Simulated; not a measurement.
# WC: one candidate structure, part 2 of 2

Where does WC go from the start given, CuPt (L1_1) type (R-3m, No. 166)?

DFT PBE, scalar-relativistic, plane waves, PAW.

## Step 4: Relaxing cell and atoms (candidate A)

Contents of input.yaml:

```yaml
crystal:
  lattice:
    - [0.0, 2.1906222801, 2.1906222801]
    - [2.1906222801, 0.0, 2.1906222801]
    - [2.1906222801, 2.1906222801, 0.0]
  atoms:
    - { symbol: W, position: [0.0, 0.0, 0.0] }
    - { symbol: C, position: [0.5, 0.5, 0.5] }
basis:
  ecutwfc: 420
kpoints:
  mp_grid: { grid: [22, 22, 22] }
hamiltonian:
  xc: pbe
scf:
  occupations: { method: gaussian, width: 0.1 }
output:
  forces: true
  stress: true
  eigenvalues: true
relax:
  adjacent_minimum: "off"
  f_tol: 0.01
  max_steps: 80
  cell: { stress_tol: 0.05 }
```

Started as:

```console
$ dft run input.yaml --threads 1 --pin off --max-ram 2560MiB --backend cpu --events-out ev --progress --plain --runs-dir out
```

What it wrote, cut to the lines that bear on the results:

```text
Warning: RAYON_NUM_THREADS=1 ignored (pool sized by the plan → 1); use --threads N
[...]
Pseudopotentials: kind: paw
Pseudopotential: W, paw, valence charge 14, recommended cutoff 420 eV (normal), W.paw
Pseudopotential: C, paw, valence charge 4, recommended cutoff 420 eV (normal), C.paw
Functional definition: PBE
[...]
Crystal: 2 atoms, lattice volume = 21.025 Å³
Basis set: ecut = 420 eV, 411 PW (Γ), exchange–correlation on 48×48×48 points (8 copies of the dense FFT grid, shifted against one another)
Bands: 13, of which v1, the nominal top of the filled ones, is band 9 counted from 1 (8 counted from 0)
Symmetry: 48 space group operations
Space group: Fm-3m (ITA 225), of the structure as read, at distance tolerance 2.8e-5 Å
k-points: 328 of 10648
[...]
SCF iter   1: F=—  HF=-10635.165011 eV  |F-HF|=—  |Δ(HF+E_count)|=         —  Δρ=5.50e-3  dr2=6.77e-3  ethr=1.77e-3  ⟨swp⟩=5.0  Hψ=47438  notcnv=0  defer=313
[...]
--- Stress (GPa, compression-positive) ---
       -0.002058      -0.000000      -0.000000
       -0.000000      -0.002058      -0.000000
       -0.000000      -0.000000      -0.002058
  P = ⅓ Tr σ = -0.0021 GPa (-0.021 kbar)
--- Band table (eV; the first three rows and the last of 328) ---
  k-point 0: bands = ["-53.5046", "-17.5346", "-17.5346", "-17.5346", "6.0281", "19.0995", "19.0995", "19.0995", "20.7981", "20.7981", "20.7981", "20.8998", "20.8998", "28.3419", "31.5405", "45.0217", "45.0217"]
[...]
--- Relaxed structure (3 steps of the walk, 3 accepted, 1 SCFs on fresh bases) ---
  F+E_penalty+E_count = -10635.16427177 eV   max|allowed force component| = 1.808e-30 eV/Å   (the final SCF, on the basis selected at the relaxed cell)
  cell:  # Å, volume = 21.0064 Å³
    - [2.0891025334871916e-33, 2.189980275975149, 2.189980275975149]
    - [2.189980275975149, 2.1082848178493134e-33, 2.189980275975149]
    - [2.189980275975149, 2.189980275975149, 9.108723901188498e-34]
  atoms:
    - { symbol: W, position: [2.930567510250373e-35, -2.472666336773876e-35, -1.923184928602089e-35] }
    - { symbol: C, position: [0.5, 0.5, 0.5] }
```

Wall time 56 s (1 thread of an x86-64 CPU, shared host); peak memory 0.44 GiB.

The steps of the relaxation:

```csv
step,energy from step 1 (eV/cell),largest force component (eV/Å),pressure (GPa),volume (Å³)
1,0.0000,0.0000,-0.32,21.02
2,-0.0001,0.0000,0.14,21.00
3,-0.0001,0.0000,0.00,21.01
4,0.0000,0.0000,0.00,21.01
```

Step 1 is the start. Step 4 repeats the geometry before it on a plane-wave basis chosen anew for that cell, so its energy need not be comparable with the rows above.

Lengths and angles in the start's conventional setting:

|  | before | after | change |
| --- | --- | --- | --- |
| a (Å) | 4.381 | 4.380 | 0.0 % |
| b (Å) | 4.381 | 4.380 | 0.0 % |
| c (Å) | 4.381 | 4.380 | 0.0 % |
| volume (Å³/atom) | 10.51 | 10.50 | -0.1 % |
| shortest distance (Å) | 2.191 | 2.190 | 0.0 % |
| space group (0.01 Å) | Fm-3m | Fm-3m | same |

Forces and stress were held to the start's 48 operations: a distortion of lower symmetry was not tested.

## Step 5: Variant: mp_grid.grid [15, 15, 15]

Contents of input.yaml:

```yaml
crystal:
  lattice:
    - [0.0, 2.189980276, 2.189980276]
    - [2.189980276, 0.0, 2.189980276]
    - [2.189980276, 2.189980276, 0.0]
  atoms:
    - { symbol: W, position: [0.0, 0.0, 0.0] }
    - { symbol: C, position: [0.5, 0.5, 0.5] }
basis:
  ecutwfc: 420
kpoints:
  mp_grid: { grid: [15, 15, 15] }
hamiltonian:
  xc: pbe
scf:
  occupations: { method: gaussian, width: 0.1 }
output:
  forces: true
  eigenvalues: true
  stress: true
```

Started as:

```console
$ dft run input.yaml --threads 1 --pin off --max-ram 2560MiB --backend cpu --events-out ev --progress --plain --runs-dir out
```

What it wrote, cut to the lines that bear on the results:

```text
Warning: RAYON_NUM_THREADS=1 ignored (pool sized by the plan → 1); use --threads N
[...]
[... 4 set-up lines as earlier in the session ...]
[...]
Crystal: 2 atoms, lattice volume = 21.006 Å³
Basis set: ecut = 420 eV, 411 PW (Γ), exchange–correlation on 48×48×48 points (8 copies of the dense FFT grid, shifted against one another)
Bands: 13, of which v1, the nominal top of the filled ones, is band 9 counted from 1 (8 counted from 0)
[... 2 set-up lines as earlier in the session ...]
k-points: 120 of 3375
[...]
SCF iter   1: F=—  HF=-10635.168181 eV  |F-HF|=—  |Δ(HF+E_count)|=         —  Δρ=5.05e-3  dr2=5.34e-3  ethr=1.77e-3  ⟨swp⟩=5.0  Hψ=17379  notcnv=0  defer=113
[...]
SCF iter   6: F=-10635.167736 eV  HF=-10635.167736 eV  |F-HF|=3.20e-10  |Δ(HF+E_count)|=   1.57e-8  Δρ=1.92e-6  dr2=6.52e-10  ethr=4.05e-10  ⟨swp⟩=6.0  Hψ=8504  notcnv=0
[...]
SCF converged after 6 iterations
Free energy (F): -10635.167736 eV
[...]
E sigma→0 (E₀):  -10635.164721 eV
Entropy (-TS):   -0.006029 eV (-3.015 meV/atom)
Fermi energy:    21.839336 eV
[...]
--- Forces (eV/Å), atoms counted from 1 ---
  atom   1  W     -0.00000000     0.00000000     0.00000000
  atom   2  C      0.00000000    -0.00000000     0.00000000
[...]
--- Stress (GPa, compression-positive) ---
       -0.020025       0.000000      -0.000000
        0.000000      -0.020025       0.000000
       -0.000000       0.000000      -0.020025
  P = ⅓ Tr σ = -0.0200 GPa (-0.200 kbar)
--- Band table (eV; the first three rows and the last of 120) ---
  k-point 0: bands = ["-53.4990", "-17.5295", "-17.5295", "-17.5295", "6.0259", "19.1019", "19.1019", "19.1019", "20.7938", "20.7938", "20.7938", "20.9022", "20.9022", "28.3395", "31.5412", "45.0230", "45.0230"]
[...]
```

Run time: 6 s. Hardware: 1 thread of an x86-64 CPU, shared host; peak memory 0.34 GiB.

```
    run     ending  energy change  pressure (GPa)  gap (eV)  force (eV/Å)  cycles  time
 step 4  converged              0             0.0      0.00          0.00       -  56 s
variant  converged  -1.7 meV/atom             0.0      0.00          0.00       6   6 s
```

Changing the k-point mesh moves the energy by -1.7 meV/atom. Sampling errors of the energy have no fixed sign.

## Step 6: Ranking

This closing draws on all 2 parts. Changes of volume or cell count from the first structure of part 1.

Formation energies count from the elements, computed with the same settings in runs not shown here.

Rows marked E are candidates relaxed earlier by the same steps.

| candidate | start | space group at the end | atoms | volume (Å³/atom) | energy above the lowest (meV/atom) | gap on the mesh (eV) | formation energy (eV/atom) |
| --- | --- | --- | --- | --- | --- | --- | --- |
| E1 | structure listed in a database for this formula (P-6m2, No. 187) | P-6m2 | 2 | 10.53 | 0.0 | 0.00 | -0.145 |
| A | CuPt (L1_1) type (R-3m, No. 166) | Fm-3m | 2 | 10.50 | 448.7 | 0.00 | +0.304 |
| E2 | wurtzite type (P6_3mc, No. 186) | P6_3mc | 4 | 12.68 | 631.9 | 0.00 | +0.487 |

In words: The lowest is E1, in P-6m2; A follows 449 meV/atom higher. Other structures, not tried here, may lie lower. Candidate A ended in another space group than at the start: R-3m to Fm-3m. With -0.14 eV/atom the lowest lies under the elements, which doesn't yet make it stable against other compounds of them. Spin-orbit coupling is left out for W.
